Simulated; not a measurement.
# NaB: single points about a listed cell

Aim: see how energy, forces, stress and gap of NaB answer to moves of single atoms, random distortions, further strains and shifts, swapped elements, distortions that keep the symmetry. Nothing is relaxed unless a step says so.

Program: an electronic-structure code. Level of theory: DFT PBE, scalar-relativistic, plane waves, PAW. These are calculated values, not measurements.

## (1) The starting structure

The structure is cubic, space group Fm-3m (No. 225). Conventional cell: a = 5.368 Å, b = 5.368 Å, c = 5.368 Å, α = 90.00°, β = 90.00°, γ = 90.00°. Na (site symmetry m-3m) is surrounded by 6 B at 2.68 Å. B (site symmetry m-3m) has 6 Na at 2.68 Å as nearest neighbours.

Coordinates:

```cif
data_structure
_symmetry_space_group_name_H-M 'Fm-3m'
_symmetry_Int_Tables_number 225
_cell_length_a 5.3677
_cell_length_b 5.3677
_cell_length_c 5.3677
_cell_angle_alpha 90.000
_cell_angle_beta 90.000
_cell_angle_gamma 90.000
_cell_volume 154.66
loop_
_atom_site_label
_atom_site_type_symbol
_atom_site_symmetry_multiplicity
_atom_site_Wyckoff_symbol
_atom_site_fract_x
_atom_site_fract_y
_atom_site_fract_z
_atom_site_occupancy
Na1 Na 4 a 0.00000 0.00000 0.00000 1
B1 B 4 b 0.50000 0.00000 0.00000 1
```

The structure comes from the Materials Project (structure only).

## (2) One element swapped, cell strained: B → Ga, first probe

The change: Ga takes all sites of B, and lengths are scaled by 1.091 as a first guess of the size; strain xx, yy, zz, yz, xz, xy = -3.6, -3.6, -3.6, +0.0, +0.0, +0.0 %.

input.yaml reads:

```yaml
crystal:
  lattice:
    - [0.0, 2.8229140263, 2.8229140263]
    - [2.8229140263, 0.0, 2.8229140263]
    - [2.8229140263, 2.8229140263, 0.0]
  atoms:
    - { symbol: Na, position: [0.0, 0.0, 0.0] }
    - { symbol: Ga, position: [0.5, 0.5, 0.5] }
basis:
  ecutwfc: 420
kpoints:
  mp_grid: { grid: [6, 6, 6] }
hamiltonian:
  xc: pbe
scf:
  occupations: { method: gaussian, width: 0.1 }
output:
  forces: true
  stress: true
  eigenvalues: true
```

The log of the run, cut to the lines that bear on the results:

```text
Warning: RAYON_NUM_THREADS=1 ignored (pool sized by the plan → 1); use --threads N
[...]
Pseudopotentials: kind: paw
Pseudopotential: Na, paw, valence charge 9, recommended cutoff 420 eV (normal), Na.paw
Pseudopotential: Ga, paw, valence charge 13, recommended cutoff 420 eV (normal), Ga.paw
Functional definition: PBE
[...]
Crystal: 2 atoms, lattice volume = 44.991 Å³
Basis set: ecut = 420 eV, 893 PW (Γ), exchange–correlation on 54×54×54 points (8 copies of the dense FFT grid, shifted against one another)
Bands: 15, of which v1, the nominal top of the filled ones, is band 11 counted from 1 (10 counted from 0)
Symmetry: 48 space group operations
Space group: Fm-3m (ITA 225), of the structure as read, at distance tolerance 3.6e-5 Å
k-points: 16 of 216
[...]
SCF iter   1: F=—  HF=-5268.697651 eV  |F-HF|=—  |Δ(HF+E_count)|=         —  Δρ=2.81e-3  dr2=2.69e-3  ethr=1.77e-3  ⟨swp⟩=5.2  Hψ=1170  notcnv=0
[...]
SCF iter   8: F=-5268.696702 eV  HF=-5268.696702 eV  |F-HF|=3.39e-8  |Δ(HF+E_count)|=   1.05e-7  Δρ=5.60e-6  dr2=1.83e-8  ethr=4.55e-10  ⟨swp⟩=4.9  Hψ=894  notcnv=0
[...]
SCF converged after 8 iterations
Free energy (F): -5268.696702 eV
[...]
E sigma→0 (E₀):  -5268.691219 eV
Entropy (-TS):   -0.010965 eV (-5.482 meV/atom)
Fermi energy:    5.702077 eV
[...]
--- Forces (eV/Å), atoms counted from 1 ---
  atom   1  Na    -0.00000000     0.00000000    -0.00000000
  atom   2  Ga     0.00000000    -0.00000000    -0.00000000
[...]
--- Stress (GPa, compression-positive) ---
        5.763676       0.000000      -0.000000
       -0.000000       5.763676      -0.000000
       -0.000000       0.000000       5.763676
  P = ⅓ Tr σ = 5.7637 GPa (57.637 kbar)
--- Band table (eV; the first three rows and the last of 16) ---
  k-point 0: bands = ["-46.4720", "-18.4021", "-18.4021", "-18.4021", "-9.3481", "-9.3481", "-9.3357", "-9.3357", "-9.3357", "-2.1368", "9.9299", "9.9299", "9.9299", "13.5677", "13.5677"]
[...]
```

Wall time 0.7 s (1 thread of an x86-64 CPU, shared host); peak memory 0.34 GiB.

## (3) Substitution of an element, cell strained: B → Ga

Edit input.yaml of step 2 so:

```diff
@@ -11,3 +11,3 @@
 kpoints:
-  mp_grid: { grid: [6, 6, 6] }
+  mp_grid: { grid: [14, 14, 14] }
 hamiltonian:
@@ -20 +20,2 @@
   eigenvalues: true
+  populations: true
```

The log of the run, cut to the lines that bear on the results:

```text
Warning: RAYON_NUM_THREADS=1 ignored (pool sized by the plan → 1); use --threads N
[...]
Pseudopotentials: kind: paw
Pseudopotential: Na, paw, valence charge 9, recommended cutoff 420 eV (normal), Na.paw
Pseudopotential: Ga, paw, valence charge 13, recommended cutoff 420 eV (normal), Ga.paw
Functional definition: PBE
[...]
Crystal: 2 atoms, lattice volume = 44.991 Å³
Basis set: ecut = 420 eV, 893 PW (Γ), exchange–correlation on 54×54×54 points (8 copies of the dense FFT grid, shifted against one another)
Bands: 15, of which v1, the nominal top of the filled ones, is band 11 counted from 1 (10 counted from 0)
Symmetry: 48 space group operations
Space group: Fm-3m (ITA 225), of the structure as read, at distance tolerance 3.6e-5 Å
k-points: 104 of 2744
[...]
SCF iter   1: F=—  HF=-5268.735609 eV  |F-HF|=—  |Δ(HF+E_count)|=         —  Δρ=2.65e-3  dr2=2.35e-3  ethr=1.77e-3  ⟨swp⟩=5.4  Hψ=7586  notcnv=0
[...]
SCF converged after 8 iterations
Free energy (F): -5268.734723 eV
[...]
E sigma→0 (E₀):  -5268.732795 eV
Entropy (-TS):   -0.003857 eV (-1.928 meV/atom)
Fermi energy:    5.651377 eV
[...]
--- Forces (eV/Å), atoms counted from 1 ---
  atom   1  Na    -0.00000000     0.00000000    -0.00000000
  atom   2  Ga     0.00000000    -0.00000000     0.00000000
[...]
--- Stress (GPa, compression-positive) ---
        5.687441       0.000000      -0.000000
        0.000000       5.687441       0.000000
        0.000000       0.000000       5.687441
  P = ⅓ Tr σ = 5.6874 GPa (56.874 kbar)
--- Band table (eV; the first three rows and the last of 104) ---
  k-point 0: bands = ["-46.4497", "-18.3804", "-18.3804", "-18.3804", "-9.3615", "-9.3615", "-9.3494", "-9.3494", "-9.3494", "-2.1408", "9.9249", "9.9249", "9.9249", "13.5660", "13.5660"]
[...]
--- Löwdin populations: 2 sites ---
  site symbol       q [e]
     0     Na      8.3160
     1     Ga     13.6599
  spilling = 0.001096 (of n_electrons = 22.000000)
```

Wall time 3.1 s (1 thread of an x86-64 CPU, shared host); peak memory 0.39 GiB.

Site by site:

```tsv
atom	Löwdin electrons
Na1	8.32
Ga2	13.66
```

## (4) A distortion that keeps the symmetry

Against the listed cell: strain xx, yy, zz, yz, xz, xy = +3.4, +3.4, +3.4, +0.0, +0.0, +0.0 %.

input.yaml reads:

```yaml
crystal:
  lattice:
    - [0.0, 2.7754426103, 2.7754426103]
    - [2.7754426103, 0.0, 2.7754426103]
    - [2.7754426103, 2.7754426103, 0.0]
  atoms:
    - { symbol: Na, position: [0.0, 0.0, 0.0] }
    - { symbol: B, position: [0.5, 0.5, 0.5] }
basis:
  ecutwfc: 420
kpoints:
  mp_grid: { grid: [14, 14, 14] }
hamiltonian:
  xc: pbe
scf:
  occupations: { method: gaussian, width: 0.1 }
output:
  forces: true
  stress: true
  eigenvalues: true
```

The log of the run, cut to the lines that bear on the results:

```text
Warning: RAYON_NUM_THREADS=1 ignored (pool sized by the plan → 1); use --threads N
[...]
Pseudopotentials: kind: paw
Pseudopotential: Na, paw, valence charge 9, recommended cutoff 420 eV (normal), Na.paw
Pseudopotential: B, paw, valence charge 3, recommended cutoff 420 eV (normal), B.paw
Functional definition: PBE
[...]
Crystal: 2 atoms, lattice volume = 42.759 Å³
Basis set: ecut = 420 eV, 869 PW (Γ), exchange–correlation on 54×54×54 points (8 copies of the dense FFT grid, shifted against one another)
Bands: 10, of which v1, the nominal top of the filled ones, is band 6 counted from 1 (5 counted from 0)
Symmetry: 48 space group operations
Space group: Fm-3m (ITA 225), of the structure as read, at distance tolerance 3.5e-5 Å
k-points: 104 of 2744
[...]
SCF iter   1: F=—  HF=-1638.600431 eV  |F-HF|=—  |Δ(HF+E_count)|=         —  Δρ=2.56e-3  dr2=5.26e-3  ethr=1.77e-3  ⟨swp⟩=5.4  Hψ=5712  notcnv=0
[...]
SCF iter   6: F=-1638.599029 eV  HF=-1638.599029 eV  |F-HF|=1.27e-8  |Δ(HF+E_count)|=   5.70e-8  Δρ=5.67e-6  dr2=1.93e-8  ethr=8.33e-10  ⟨swp⟩=5.4  Hψ=4601  notcnv=0
[...]
SCF converged after 6 iterations
Free energy (F): -1638.599029 eV
[...]
E sigma→0 (E₀):  -1638.595714 eV
Entropy (-TS):   -0.006632 eV (-3.316 meV/atom)
Fermi energy:    2.119784 eV
[...]
--- Forces (eV/Å), atoms counted from 1 ---
  atom   1  Na    -0.00000000     0.00000000     0.00000000
  atom   2  B      0.00000000    -0.00000000    -0.00000000
[...]
--- Stress (GPa, compression-positive) ---
       -2.018865       0.000000      -0.000000
        0.000000      -2.018865       0.000000
       -0.000000       0.000000      -2.018865
  P = ⅓ Tr σ = -2.0189 GPa (-20.189 kbar)
--- Band table (eV; the first three rows and the last of 104) ---
  k-point 0: bands = ["-49.1534", "-21.0711", "-21.0711", "-21.0711", "-4.7549", "4.2695", "4.2695", "4.2695", "8.5727", "11.9504"]
[...]
```

Wall time 1.3 s (1 thread of an x86-64 CPU, shared host); peak memory 0.38 GiB.

## (5) A distortion that keeps the symmetry

What differs from the listed cell: strain xx, yy, zz, yz, xz, xy = -1.2, -1.2, -1.2, +0.0, +0.0, +0.0 %.

Edit input.yaml of step 4 so:

```diff
@@ -2,5 +2,5 @@
   lattice:
-    - [0.0, 2.7754426103, 2.7754426103]
-    - [2.7754426103, 0.0, 2.7754426103]
-    - [2.7754426103, 2.7754426103, 0.0]
+    - [0.0, 2.6513673464, 2.6513673464]
+    - [2.6513673464, 0.0, 2.6513673464]
+    - [2.6513673464, 2.6513673464, 0.0]
   atoms:
```

The log of the run, cut to the lines that bear on the results:

```text
Warning: RAYON_NUM_THREADS=1 ignored (pool sized by the plan → 1); use --threads N
[...]
Pseudopotentials: kind: paw
Pseudopotential: Na, paw, valence charge 9, recommended cutoff 420 eV (normal), Na.paw
Pseudopotential: B, paw, valence charge 3, recommended cutoff 420 eV (normal), B.paw
Functional definition: PBE
[...]
Crystal: 2 atoms, lattice volume = 37.277 Å³
Basis set: ecut = 420 eV, 725 PW (Γ), exchange–correlation on 54×54×54 points (8 copies of the dense FFT grid, shifted against one another)
Bands: 10, of which v1, the nominal top of the filled ones, is band 6 counted from 1 (5 counted from 0)
Symmetry: 48 space group operations
Space group: Fm-3m (ITA 225), of the structure as read, at distance tolerance 3.3e-5 Å
k-points: 104 of 2744
[...]
SCF iter   1: F=—  HF=-1638.623723 eV  |F-HF|=—  |Δ(HF+E_count)|=         —  Δρ=4.14e-3  dr2=1.08e-2  ethr=1.77e-3  ⟨swp⟩=5.2  Hψ=5747  notcnv=0
[...]
SCF iter   6: F=-1638.620106 eV  HF=-1638.620106 eV  |F-HF|=1.59e-9  |Δ(HF+E_count)|=   1.12e-7  Δρ=2.85e-6  dr2=3.36e-9  ethr=8.33e-10  ⟨swp⟩=5.5  Hψ=4633  notcnv=0
[...]
SCF converged after 6 iterations
Free energy (F): -1638.620106 eV
[...]
E sigma→0 (E₀):  -1638.617382 eV
Entropy (-TS):   -0.005449 eV (-2.725 meV/atom)
Fermi energy:    2.932172 eV
[...]
--- Forces (eV/Å), atoms counted from 1 ---
  atom   1  Na    -0.00000000     0.00000000     0.00000000
  atom   2  B      0.00000000    -0.00000000    -0.00000000
[...]
--- Stress (GPa, compression-positive) ---
        1.177426       0.000000       0.000000
        0.000000       1.177426       0.000000
        0.000000      -0.000000       1.177426
  P = ⅓ Tr σ = 1.1774 GPa (11.774 kbar)
--- Band table (eV; the first three rows and the last of 104) ---
  k-point 0: bands = ["-48.1483", "-20.0663", "-20.0663", "-20.0663", "-4.3407", "5.3811", "5.3811", "5.3811", "10.7241", "13.3129"]
[...]
```

It took 1.2 s on 1 thread of an x86-64 CPU, shared host; peak memory 0.37 GiB.

## (6) A distortion that keeps the symmetry

Against the listed cell: strain xx, yy, zz, yz, xz, xy = +0.0, +0.0, +0.0, +0.0, +0.0, +0.0 %.

Edit input.yaml of step 5 so:

```diff
@@ -2,5 +2,5 @@
   lattice:
-    - [0.0, 2.6513673464, 2.6513673464]
-    - [2.6513673464, 0.0, 2.6513673464]
-    - [2.6513673464, 2.6513673464, 0.0]
+    - [0.0, 2.684298419, 2.684298419]
+    - [2.684298419, 0.0, 2.684298419]
+    - [2.684298419, 2.684298419, 0.0]
   atoms:
```

The log of the run, cut to the lines that bear on the results:

```text
Warning: RAYON_NUM_THREADS=1 ignored (pool sized by the plan → 1); use --threads N
[...]
Pseudopotentials: kind: paw
Pseudopotential: Na, paw, valence charge 9, recommended cutoff 420 eV (normal), Na.paw
Pseudopotential: B, paw, valence charge 3, recommended cutoff 420 eV (normal), B.paw
Functional definition: PBE
[...]
Crystal: 2 atoms, lattice volume = 38.683 Å³
Basis set: ecut = 420 eV, 749 PW (Γ), exchange–correlation on 54×54×54 points (8 copies of the dense FFT grid, shifted against one another)
Bands: 10, of which v1, the nominal top of the filled ones, is band 6 counted from 1 (5 counted from 0)
Symmetry: 48 space group operations
Space group: Fm-3m (ITA 225), of the structure as read, at distance tolerance 3.4e-5 Å
k-points: 104 of 2744
[...]
SCF iter   1: F=—  HF=-1638.628995 eV  |F-HF|=—  |Δ(HF+E_count)|=         —  Δρ=3.90e-3  dr2=1.03e-2  ethr=1.77e-3  ⟨swp⟩=5.3  Hψ=5742  notcnv=0
[...]
SCF iter   6: F=-1638.625651 eV  HF=-1638.625651 eV  |F-HF|=1.14e-10  |Δ(HF+E_count)|=   4.78e-8  Δρ=6.56e-7  dr2=1.99e-10  ethr=8.33e-10  ⟨swp⟩=5.2  Hψ=4342  notcnv=0
[...]
SCF converged after 6 iterations
Free energy (F): -1638.625651 eV
[...]
E sigma→0 (E₀):  -1638.622734 eV
Entropy (-TS):   -0.005834 eV (-2.917 meV/atom)
Fermi energy:    2.700715 eV
[...]
--- Forces (eV/Å), atoms counted from 1 ---
  atom   1  Na    -0.00000000     0.00000000     0.00000000
  atom   2  B      0.00000000    -0.00000000    -0.00000000
[...]
--- Stress (GPa, compression-positive) ---
        0.120186      -0.000000      -0.000000
       -0.000000       0.120186       0.000000
       -0.000000      -0.000000       0.120186
  P = ⅓ Tr σ = 0.1202 GPa (1.202 kbar)
--- Band table (eV; the first three rows and the last of 104) ---
  k-point 0: bands = ["-48.4273", "-20.3453", "-20.3453", "-20.3453", "-4.4596", "5.0653", "5.0653", "5.0653", "10.1123", "12.9315"]
[...]
```

Run time: 1.2 s. Hardware: 1 thread of an x86-64 CPU, shared host; peak memory 0.37 GiB.

[end of part 1 of 2]
